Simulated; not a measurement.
**PtS: a Pt vacancy**

Aim: put a Pt vacancy into a supercell of PtS (P4_2/mmc host), relax it, and see where its spin, its levels and any extra charge sit.

Program: an electronic-structure code. Level of theory: DFT PBE, scalar-relativistic, plane waves, PAW. These are calculated values, not measurements.

## 1. The system as given

Symmetry: P4_2/mmc, No. 131, tetragonal system. Conventional cell: a = 3.494 Å, b = 3.494 Å, c = 6.116 Å, α = 90.00°, β = 90.00°, γ = 90.00°. Around Pt (site symmetry mmm) lie 4 S at 2.32 Å. S (site symmetry -4m2) is surrounded by 4 Pt at 2.32 Å.

As a file:

```cif
data_structure
_symmetry_space_group_name_H-M 'P 1'
_symmetry_Int_Tables_number 1
_cell_length_a 9.8838
_cell_length_b 9.8838
_cell_length_c 14.0883
_cell_angle_alpha 110.535
_cell_angle_beta 110.535
_cell_angle_gamma 90.000
_cell_volume 1195.00
loop_
_atom_site_label
_atom_site_type_symbol
_atom_site_fract_x
_atom_site_fract_y
_atom_site_fract_z
_atom_site_occupancy
Pt1 Pt 0.00000 0.25000 0.25000 1
Pt2 Pt 0.75000 0.00000 0.25000 1
Pt3 Pt 0.00000 0.25000 0.75000 1
Pt4 Pt 0.75000 0.00000 0.75000 1
Pt5 Pt 0.00000 0.75000 0.75000 1
Pt6 Pt 0.50000 0.25000 0.25000 1
Pt7 Pt 0.75000 0.50000 0.75000 1
Pt8 Pt 0.00000 0.75000 0.25000 1
Pt9 Pt 0.25000 0.00000 0.25000 1
Pt10 Pt 0.50000 0.25000 0.75000 1
Pt11 Pt 0.75000 0.50000 0.25000 1
Pt12 Pt 0.25000 0.00000 0.75000 1
Pt13 Pt 0.50000 0.75000 0.75000 1
Pt14 Pt 0.25000 0.50000 0.75000 1
Pt15 Pt 0.50000 0.75000 0.25000 1
Pt16 Pt 0.25000 0.50000 0.25000 1
Pt17 Pt 0.87500 0.37500 0.50000 1
Pt18 Pt 0.62500 0.12500 0.50000 1
Pt19 Pt 0.87500 0.37500 0.00000 1
Pt20 Pt 0.62500 0.12500 0.00000 1
Pt21 Pt 0.87500 0.87500 0.00000 1
Pt22 Pt 0.37500 0.37500 0.50000 1
Pt23 Pt 0.62500 0.62500 0.00000 1
Pt24 Pt 0.87500 0.87500 0.50000 1
Pt25 Pt 0.12500 0.12500 0.50000 1
Pt26 Pt 0.37500 0.37500 0.00000 1
Pt27 Pt 0.62500 0.62500 0.50000 1
Pt28 Pt 0.12500 0.12500 0.00000 1
Pt29 Pt 0.37500 0.87500 0.00000 1
Pt30 Pt 0.12500 0.62500 0.00000 1
Pt31 Pt 0.37500 0.87500 0.50000 1
Pt32 Pt 0.12500 0.62500 0.50000 1
S1 S 0.68750 0.18750 0.37500 1
S2 S 0.93750 0.43750 0.87500 1
S3 S 0.68750 0.18750 0.87500 1
S4 S 0.93750 0.43750 0.37500 1
S5 S 0.68750 0.68750 0.87500 1
S6 S 0.93750 0.93750 0.37500 1
S7 S 0.18750 0.18750 0.37500 1
S8 S 0.43750 0.43750 0.87500 1
S9 S 0.68750 0.68750 0.37500 1
S10 S 0.93750 0.93750 0.87500 1
S11 S 0.18750 0.18750 0.87500 1
S12 S 0.43750 0.43750 0.37500 1
S13 S 0.18750 0.68750 0.87500 1
S14 S 0.43750 0.93750 0.37500 1
S15 S 0.18750 0.68750 0.37500 1
S16 S 0.43750 0.93750 0.87500 1
S17 S 0.56250 0.06250 0.12500 1
S18 S 0.81250 0.31250 0.62500 1
S19 S 0.56250 0.06250 0.62500 1
S20 S 0.81250 0.31250 0.12500 1
S21 S 0.56250 0.56250 0.62500 1
S22 S 0.81250 0.81250 0.12500 1
S23 S 0.06250 0.06250 0.12500 1
S24 S 0.31250 0.31250 0.62500 1
S25 S 0.56250 0.56250 0.12500 1
S26 S 0.81250 0.81250 0.62500 1
S27 S 0.06250 0.06250 0.62500 1
S28 S 0.31250 0.31250 0.12500 1
S29 S 0.06250 0.56250 0.62500 1
S30 S 0.31250 0.81250 0.12500 1
S31 S 0.06250 0.56250 0.12500 1
S32 S 0.31250 0.81250 0.62500 1
```

The runs take a perfect supercell of 64 atoms; the defect goes to fractional position (0.000, 0.250, 0.250).

## 2. The perfect supercell

File input.yaml:

```yaml
crystal:
  lattice:
    - [-6.988923, -6.988923, 0.0]
    - [6.988923, -6.988923, 0.0]
    - [0.0, 6.988923, 12.232588]
  atoms:
    - { symbol: Pt, position: [0.0, 0.25, 0.25] }
    - { symbol: Pt, position: [0.75, 0.0, 0.25] }
    - { symbol: Pt, position: [0.0, 0.25, 0.75] }
    - { symbol: Pt, position: [0.75, 0.0, 0.75] }
    - { symbol: Pt, position: [0.0, 0.75, 0.75] }
    - { symbol: Pt, position: [0.5, 0.25, 0.25] }
    - { symbol: Pt, position: [0.75, 0.5, 0.75] }
    - { symbol: Pt, position: [0.0, 0.75, 0.25] }
    - { symbol: Pt, position: [0.25, 0.0, 0.25] }
    - { symbol: Pt, position: [0.5, 0.25, 0.75] }
    - { symbol: Pt, position: [0.75, 0.5, 0.25] }
    - { symbol: Pt, position: [0.25, 0.0, 0.75] }
    - { symbol: Pt, position: [0.5, 0.75, 0.75] }
    - { symbol: Pt, position: [0.25, 0.5, 0.75] }
    - { symbol: Pt, position: [0.5, 0.75, 0.25] }
    - { symbol: Pt, position: [0.25, 0.5, 0.25] }
    - { symbol: Pt, position: [0.875, 0.375, 0.5] }
    - { symbol: Pt, position: [0.625, 0.125, 0.5] }
    - { symbol: Pt, position: [0.875, 0.375, 0.0] }
    - { symbol: Pt, position: [0.625, 0.125, 0.0] }
    - { symbol: Pt, position: [0.875, 0.875, 0.0] }
    - { symbol: Pt, position: [0.375, 0.375, 0.5] }
    - { symbol: Pt, position: [0.625, 0.625, 0.0] }
    - { symbol: Pt, position: [0.875, 0.875, 0.5] }
    - { symbol: Pt, position: [0.125, 0.125, 0.5] }
    - { symbol: Pt, position: [0.375, 0.375, 0.0] }
    - { symbol: Pt, position: [0.625, 0.625, 0.5] }
    - { symbol: Pt, position: [0.125, 0.125, 0.0] }
    - { symbol: Pt, position: [0.375, 0.875, 0.0] }
    - { symbol: Pt, position: [0.125, 0.625, 0.0] }
    - { symbol: Pt, position: [0.375, 0.875, 0.5] }
    - { symbol: Pt, position: [0.125, 0.625, 0.5] }
    - { symbol: S, position: [0.6875, 0.1875, 0.375] }
    - { symbol: S, position: [0.9375, 0.4375, 0.875] }
    - { symbol: S, position: [0.6875, 0.1875, 0.875] }
    - { symbol: S, position: [0.9375, 0.4375, 0.375] }
    - { symbol: S, position: [0.6875, 0.6875, 0.875] }
    - { symbol: S, position: [0.9375, 0.9375, 0.375] }
    - { symbol: S, position: [0.1875, 0.1875, 0.375] }
    - { symbol: S, position: [0.4375, 0.4375, 0.875] }
    - { symbol: S, position: [0.6875, 0.6875, 0.375] }
    - { symbol: S, position: [0.9375, 0.9375, 0.875] }
    - { symbol: S, position: [0.1875, 0.1875, 0.875] }
    - { symbol: S, position: [0.4375, 0.4375, 0.375] }
    - { symbol: S, position: [0.1875, 0.6875, 0.875] }
    - { symbol: S, position: [0.4375, 0.9375, 0.375] }
    - { symbol: S, position: [0.1875, 0.6875, 0.375] }
    - { symbol: S, position: [0.4375, 0.9375, 0.875] }
    - { symbol: S, position: [0.5625, 0.0625, 0.125] }
    - { symbol: S, position: [0.8125, 0.3125, 0.625] }
    - { symbol: S, position: [0.5625, 0.0625, 0.625] }
    - { symbol: S, position: [0.8125, 0.3125, 0.125] }
    - { symbol: S, position: [0.5625, 0.5625, 0.625] }
    - { symbol: S, position: [0.8125, 0.8125, 0.125] }
    - { symbol: S, position: [0.0625, 0.0625, 0.125] }
    - { symbol: S, position: [0.3125, 0.3125, 0.625] }
    - { symbol: S, position: [0.5625, 0.5625, 0.125] }
    - { symbol: S, position: [0.8125, 0.8125, 0.625] }
    - { symbol: S, position: [0.0625, 0.0625, 0.625] }
    - { symbol: S, position: [0.3125, 0.3125, 0.125] }
    - { symbol: S, position: [0.0625, 0.5625, 0.625] }
    - { symbol: S, position: [0.3125, 0.8125, 0.125] }
    - { symbol: S, position: [0.0625, 0.5625, 0.125] }
    - { symbol: S, position: [0.3125, 0.8125, 0.625] }
basis:
  ecutwfc: 420
  fft_grid_basis: typed
kpoints:
  mp_grid: { grid: [1, 1, 1] }
hamiltonian:
  xc: pbe
  pseudopotentials: { kind: paw }
scf:
  occupations: { method: gaussian, width: 0.05 }
output:
  forces: true
  stress: false
  eigenvalues: true
  bader: false
  write_density: true
  volumetric_format: npy
```

On the command line:

```bash
> dft run input.yaml --threads 8 --pin off --max-ram 16384MiB --backend cpu --events-out ev --progress --plain --runs-dir out
```

Standard output, cut to the lines that bear on the results:

```text
Warning: RAYON_NUM_THREADS=8 ignored (pool sized by the plan → 8); use --threads N
[...]
Pseudopotentials: kind: paw
Pseudopotential: Pt, paw, valence charge 18, recommended cutoff 420 eV (normal), Pt.paw
Pseudopotential: S, paw, valence charge 6, recommended cutoff 420 eV (normal), S.paw
Functional definition: PBE
[...]
Crystal: 64 atoms, lattice volume = 1195.003 Å³
Basis set: ecut = 420 eV, 23349 PW (Γ), exchange–correlation on 144×144×192 points (8 copies of the dense FFT grid, shifted against one another)
Bands: 461, of which v1, the nominal top of the filled ones, is band 384 counted from 1 (383 counted from 0)
Symmetry: 256 space group operations
[...]
SCF iter   7: F=-429628.208481 eV  HF=-429628.208481 eV  |F-HF|=4.24e-8  |Δ(HF+E_count)|=   5.58e-7  Δρ=1.65e-6  dr2=4.54e-8  ethr=1.30e-11  ⟨swp⟩=10.0  Hψ=2091  notcnv=0
[...]
SCF converged after 7 iterations
Free energy (F): -429628.208481 eV
[...]
E sigma→0 (E₀):  -429628.208481 eV
Fermi energy:    12.485046 eV
[...]
--- Forces (eV/Å), atoms counted from 1 ---
  atom   1  Pt     0.00000000     0.00000000     0.00000000
  atom   2  Pt    -0.00000000    -0.00000000     0.00000000
  atom   3  Pt    -0.00000000    -0.00000000     0.00000000
  atom   4  Pt    -0.00000000     0.00000000    -0.00000000
  atom   5  Pt    -0.00000000    -0.00000000    -0.00000000
  atom   6  Pt     0.00000000    -0.00000000    -0.00000000
  atom   7  Pt    -0.00000000    -0.00000000     0.00000000
  atom   8  Pt    -0.00000000     0.00000000     0.00000000
[...]
--- Band table (eV) ---
[...]
```

Wall time 4.9 s (8 threads of Intel Xeon 6975P-C (Granite Rapids), shared host); peak memory 1.8 GiB.

## 3. Relaxing the defect cell


input.yaml: that of step 2 with these lines changed.

```diff
@@ -6,3 +6,2 @@
   atoms:
-    - { symbol: Pt, position: [0.0, 0.25, 0.25] }
     - { symbol: Pt, position: [0.75, 0.0, 0.25] }
@@ -41,6 +40,6 @@
     - { symbol: S, position: [0.6875, 0.1875, 0.875] }
-    - { symbol: S, position: [0.9375, 0.4375, 0.375] }
+    - { symbol: S, position: [0.9354756059, 0.4353269288, 0.3801772599], spin: 0.5 }
     - { symbol: S, position: [0.6875, 0.6875, 0.875] }
     - { symbol: S, position: [0.9375, 0.9375, 0.375] }
-    - { symbol: S, position: [0.1875, 0.1875, 0.375] }
+    - { symbol: S, position: [0.1879764655, 0.1799969325, 0.3742611288], spin: 0.5 }
     - { symbol: S, position: [0.4375, 0.4375, 0.875] }
@@ -57,6 +56,6 @@
     - { symbol: S, position: [0.5625, 0.0625, 0.625] }
-    - { symbol: S, position: [0.8125, 0.3125, 0.125] }
+    - { symbol: S, position: [0.8109229916, 0.3111114915, 0.1250700835], spin: 0.5 }
     - { symbol: S, position: [0.5625, 0.5625, 0.625] }
     - { symbol: S, position: [0.8125, 0.8125, 0.125] }
-    - { symbol: S, position: [0.0625, 0.0625, 0.125] }
+    - { symbol: S, position: [0.0587560041, 0.0590987006, 0.1212611619], spin: 0.5 }
     - { symbol: S, position: [0.3125, 0.3125, 0.625] }
@@ -70,2 +69,4 @@
     - { symbol: S, position: [0.3125, 0.8125, 0.625] }
+magnetization:
+  spin_polarized: true
 basis:
@@ -83,5 +84,10 @@
   stress: false
-  eigenvalues: true
+  eigenvalues: false
   bader: false
-  write_density: true
+  write_density: false
   volumetric_format: npy
+  populations: true
+relax:
+  adjacent_minimum: "off"
+  max_steps: 30
+  f_tol: 0.05
```

On the command line:

```bash
> dft run input.yaml --threads 8 --pin off --max-ram 16384MiB --backend cpu --events-out ev --progress --plain --runs-dir out
```

Standard output:

```text
settings of this run that can trade accuracy for cost: output.eigenvalues: false. Do not mix this run's numbers with those of runs without the same settings; the input reference describes each key
Warning: RAYON_NUM_THREADS=8 ignored (pool sized by the plan → 8); use --threads N
Engine: dft, x86_64-unknown-linux-gnu
[... 4 set-up lines as earlier in the session ...]
  parameter kappa = 0.804
  parameter beta = 0.06672455060314922
  exchange = pbe_x(kappa = kappa, mu = beta*pi^2/3)
  correlation = pbe_c(beta = beta)
Crystal: 63 atoms, lattice volume = 1195.003 Å³
Basis set: ecut = 420 eV, 23349 PW (Γ), exchange–correlation on 144×144×192 points (8 copies of the dense FFT grid, shifted against one another)
Bands: 452, of which v1, the nominal top of the filled ones, is band 375 counted from 1 (374 counted from 0)
Symmetry: 1 space group operations
Space group: P1 (ITA 1), of the structure as read, at distance tolerance 1.1e-4 Å
Magnetic group: BNS 1.1 (UNI 1), of the structure as read, at distance tolerance 1.1e-4 Å
k-points: 1
Non-local potential: Pt, projectors of the file, l = 0: 3, l = 1: 2, l = 2: 2, l = 3: 1
Non-local potential: S, projectors of the file, l = 0: 2, l = 1: 2, l = 2: 2
PAW form: soft (Blöchl's): semilocal exchange-correlation on the pseudo side does not see the compensation charge
PAW one-centre angular grid: Pt, 590 points (default); XC on 64 Gauss nodes
PAW one-centre angular grid: S, 110 points (default); XC on 64 Gauss nodes
Initial density: superposition of atomic densities (chi_scale 0.1, normalization cell)
Starting moments: Σ|m| = 2 μB on 4 of 63 sites
Initial wavefunctions: pseudopotential atomic-orbital guess
Functional: x = pbe(κ = 0.804, μ = 0.2195149727645171), c = pbe(β = 0.06672455060314922)
SCF iter   1: F=—  HF=-417115.284684 eV  |F-HF|=—  |Δ(HF+E_count)|=         —  Δρ=4.23e-2 (↑4.21e-2 ↓4.23e-2)  dr2=6.36e1  dr2_m=7.75e-2  M=0.918 μB ∫|m|=1.183 μB  β_m=0.30  ethr=3.10e-3  ⟨swp⟩=5.0  Hψ=3141  notcnv=0  defer=14
Mixer restart at iter 1: flushing history
preconditioner: auto → Resta (q_TF=auto, 2.524 Å⁻¹)  ε∞=8.8  [insulator: Δε(μ)=0.207 eV  Ē_g=8.604 eV  σ=0.050 eV  W_gap=0.67  n_scr=308 (ndim 8)  ℏωp=24.1 eV  f_vac=0.009  D(μ)=37.10/eV (n_scr^D=276)  ε∞_Penn≈8.8]
spin=Collinear: Resta preconditioning applied to the charge; magnetization (m = ρ↑ − ρ↓) channel mixes plain (no charge-response kernel on spin).
SCF iter   2: F=—  HF=-417105.653379 eV  |F-HF|=—  |Δ(HF+E_count)|=    9.63e0  Δρ=2.56e-2 (↑2.56e-2 ↓2.56e-2)  dr2=1.61e1  dr2_m=5.12e-2  M=0.450 μB ∫|m|=0.785 μB  β_m=0.45  ethr=3.10e-3  ⟨swp⟩=2.0  Hψ=1421  notcnv=0  defer=144
SCF iter   3: F=—  HF=-417103.368416 eV  |F-HF|=—  |Δ(HF+E_count)|=    2.28e0  Δρ=8.55e-3 (↑8.36e-3 ↓8.55e-3)  dr2=1.32e0  dr2_m=1.26e-2  M=0.261 μB ∫|m|=0.494 μB  β_m=0.70  ethr=2.14e-3  ⟨swp⟩=3.0  Hψ=1356  notcnv=0  defer=144
SCF iter   4: F=—  HF=-417103.420400 eV  |F-HF|=—  |Δ(HF+E_count)|=   5.20e-2  Δρ=2.13e-3 (↑2.03e-3 ↓2.13e-3)  dr2=3.65e-1  dr2_m=7.15e-4  M=0.426 μB ∫|m|=0.492 μB  β_m=0.63  ethr=1.75e-4  ⟨swp⟩=4.5  Hψ=1379  notcnv=0  defer=142
SCF iter   5: F=—  HF=-417103.395089 eV  |F-HF|=—  |Δ(HF+E_count)|=   2.53e-2  Δρ=9.87e-4 (↑9.34e-4 ↓9.87e-4)  dr2=7.63e-2  dr2_m=4.18e-4  M=0.335 μB ∫|m|=0.402 μB  β_m=0.64  ethr=4.87e-5  ⟨swp⟩=2.0  Hψ=1348  notcnv=0  defer=142
SCF iter   6: F=—  HF=-417103.398556 eV  |F-HF|=—  |Δ(HF+E_count)|=         —  Δρ=5.47e-4 (↑5.47e-4 ↓4.58e-4)  dr2=1.35e-2  dr2_m=7.07e-4  M=0.244 μB ∫|m|=0.291 μB  β_m=0.64  ethr=1.02e-5  ⟨swp⟩=2.0  Hψ=985  notcnv=0  defer=142
SCF iter   7: F=—  HF=-417103.403809 eV  |F-HF|=—  |Δ(HF+E_count)|=   5.25e-3  Δρ=3.98e-4 (↑3.98e-4 ↓2.30e-4)  dr2=6.24e-3  dr2_m=4.37e-4  M=0.179 μB ∫|m|=0.216 μB  β_m=0.82  ethr=1.80e-6  ⟨swp⟩=2.0  Hψ=1269  notcnv=0  defer=142
[... 147 lines left out ...]
    - { symbol: S, position: [0.691150157054209, 0.6808701112795071, 0.37244700246729395] }
    - { symbol: S, position: [0.9358391273920887, 0.9371631000417557, 0.8732921644141779] }
    - { symbol: S, position: [0.18838464221262577, 0.18818032511302638, 0.8756521749084322] }
    - { symbol: S, position: [0.4368729787646214, 0.4363444981094228, 0.3747012120659357] }
    - { symbol: S, position: [0.18703906006939514, 0.6891058200468017, 0.8763995804565864] }
    - { symbol: S, position: [0.43120371982638506, 0.9408032733371495, 0.3724062712047132] }
    - { symbol: S, position: [0.18645658798692885, 0.686757599216753, 0.3747008487504948] }
    - { symbol: S, position: [0.43690726294099413, 0.9372846842196865, 0.8756729881770119] }
    - { symbol: S, position: [0.562875549972331, 0.06324072911112953, 0.12530451758017472] }
    - { symbol: S, position: [0.8112181634681114, 0.3115438190352084, 0.6243640256695828] }
    - { symbol: S, position: [0.5605866637526188, 0.0626186847663057, 0.623596113660135] }
    - { symbol: S, position: [0.8191617064480256, 0.3010042048235726, 0.12045248746671613] }
    - { symbol: S, position: [0.5626520660265701, 0.5625270358020156, 0.6243878624671926] }
    - { symbol: S, position: [0.8133386174161674, 0.8127607596198214, 0.12529743727161102] }
    - { symbol: S, position: [0.05130643954561729, 0.06880640043943832, 0.12042502973570242] }
    - { symbol: S, position: [0.3124707968825745, 0.31385879854212284, 0.6267329242314882] }
    - { symbol: S, position: [0.5688375758624876, 0.5584809289555241, 0.12760393160349012] }
    - { symbol: S, position: [0.8127401418810078, 0.8104471291461219, 0.6236126667769496] }
    - { symbol: S, position: [0.06141560031310678, 0.06129971501802656, 0.6243862555253028] }
    - { symbol: S, position: [0.31223698217937573, 0.3116457111640884, 0.12528775133907444] }
    - { symbol: S, position: [0.06400061736546128, 0.5623398338935816, 0.6267009940579064] }
    - { symbol: S, position: [0.3088574385720887, 0.8184851512027367, 0.1276137481331369] }
    - { symbol: S, position: [0.06177520970364629, 0.5621467747219339, 0.12528969867347847] }
    - { symbol: S, position: [0.31242599839662233, 0.812750214156997, 0.6243715659786777] }
--- Löwdin populations: 63 sites ---
  site symbol       q [e]    m [muB]
     0     Pt     17.7176     0.0000
     1     Pt     17.7277    -0.0000
     2     Pt     17.7170     0.0000
     3     Pt     17.7157    -0.0000
     4     Pt     17.7194    -0.0000
     5     Pt     17.7205     0.0000
     6     Pt     17.7194    -0.0000
     7     Pt     17.6955    -0.0000
     8     Pt     17.7157     0.0000
     9     Pt     17.6958     0.0000
    10     Pt     17.7205     0.0000
    11     Pt     17.7277     0.0000
    12     Pt     17.7170     0.0000
    13     Pt     17.7159    -0.0000
    14     Pt     17.7176     0.0000
    15     Pt     17.6876     0.0000
    16     Pt     17.7067    -0.0000
    17     Pt     17.6877     0.0000
    18     Pt     17.6876     0.0000
    19     Pt     17.6875     0.0000
    20     Pt     17.6875    -0.0000
    21     Pt     17.7067    -0.0000
    22     Pt     17.7067    -0.0000
    23     Pt     17.6875    -0.0000
    24     Pt     17.7067    -0.0000
    25     Pt     17.7067    -0.0000
    26     Pt     17.6876     0.0000
    27     Pt     17.7067    -0.0000
    28     Pt     17.7067    -0.0000
    29     Pt     17.7067     0.0000
    30     Pt     17.6876     0.0000
    31      S      6.1240     0.0000
    32      S      6.1168    -0.0000
    33      S      6.1091    -0.0000
    34      S      6.1408    -0.0000
    35      S      6.1165     0.0000
    36      S      6.1240    -0.0000
    37      S      6.1405    -0.0000
    38      S      6.1217     0.0000
    39      S      6.1373     0.0000
    40      S      6.1091    -0.0000
    41      S      6.1166     0.0000
    42      S      6.1240    -0.0000
    43      S      6.1218     0.0000
    44      S      6.1375    -0.0000
    45      S      6.1239     0.0000
    46      S      6.1167    -0.0000
    47      S      6.1239    -0.0000
    48      S      6.1169     0.0000
    49      S      6.1218     0.0000
    50      S      6.1408     0.0000
    51      S      6.1166    -0.0000
    52      S      6.1240    -0.0000
    53      S      6.1408     0.0000
    54      S      6.1092     0.0000
    55      S      6.1374    -0.0000
    56      S      6.1217     0.0000
    57      S      6.1167    -0.0000
    58      S      6.1240     0.0000
    59      S      6.1092    -0.0000
    60      S      6.1375     0.0000
    61      S      6.1240    -0.0000
    62      S      6.1168     0.0000
  spilling = 0.006855 (of n_electrons = 750.000000)
settings of this run that can trade accuracy for cost: output.eigenvalues: false. Do not mix this run's numbers with those of runs without the same settings; the input reference describes each key
```

Run time: 38 s. Hardware: 8 threads of Intel Xeon 6975P-C (Granite Rapids), shared host; peak memory 3 GiB.

| step | energy from step 1 (eV) | largest force component (eV/Å) |
| --- | --- | --- |
| 1 | 0.000 | 1.043 |
| 2 | -0.316 | 0.457 |
| 3 | -0.364 | 0.172 |
| 4 | -0.369 | 0.026 |
| 5 | -0.369 | 0.026 |

(Part 1 of 3 ends here.)
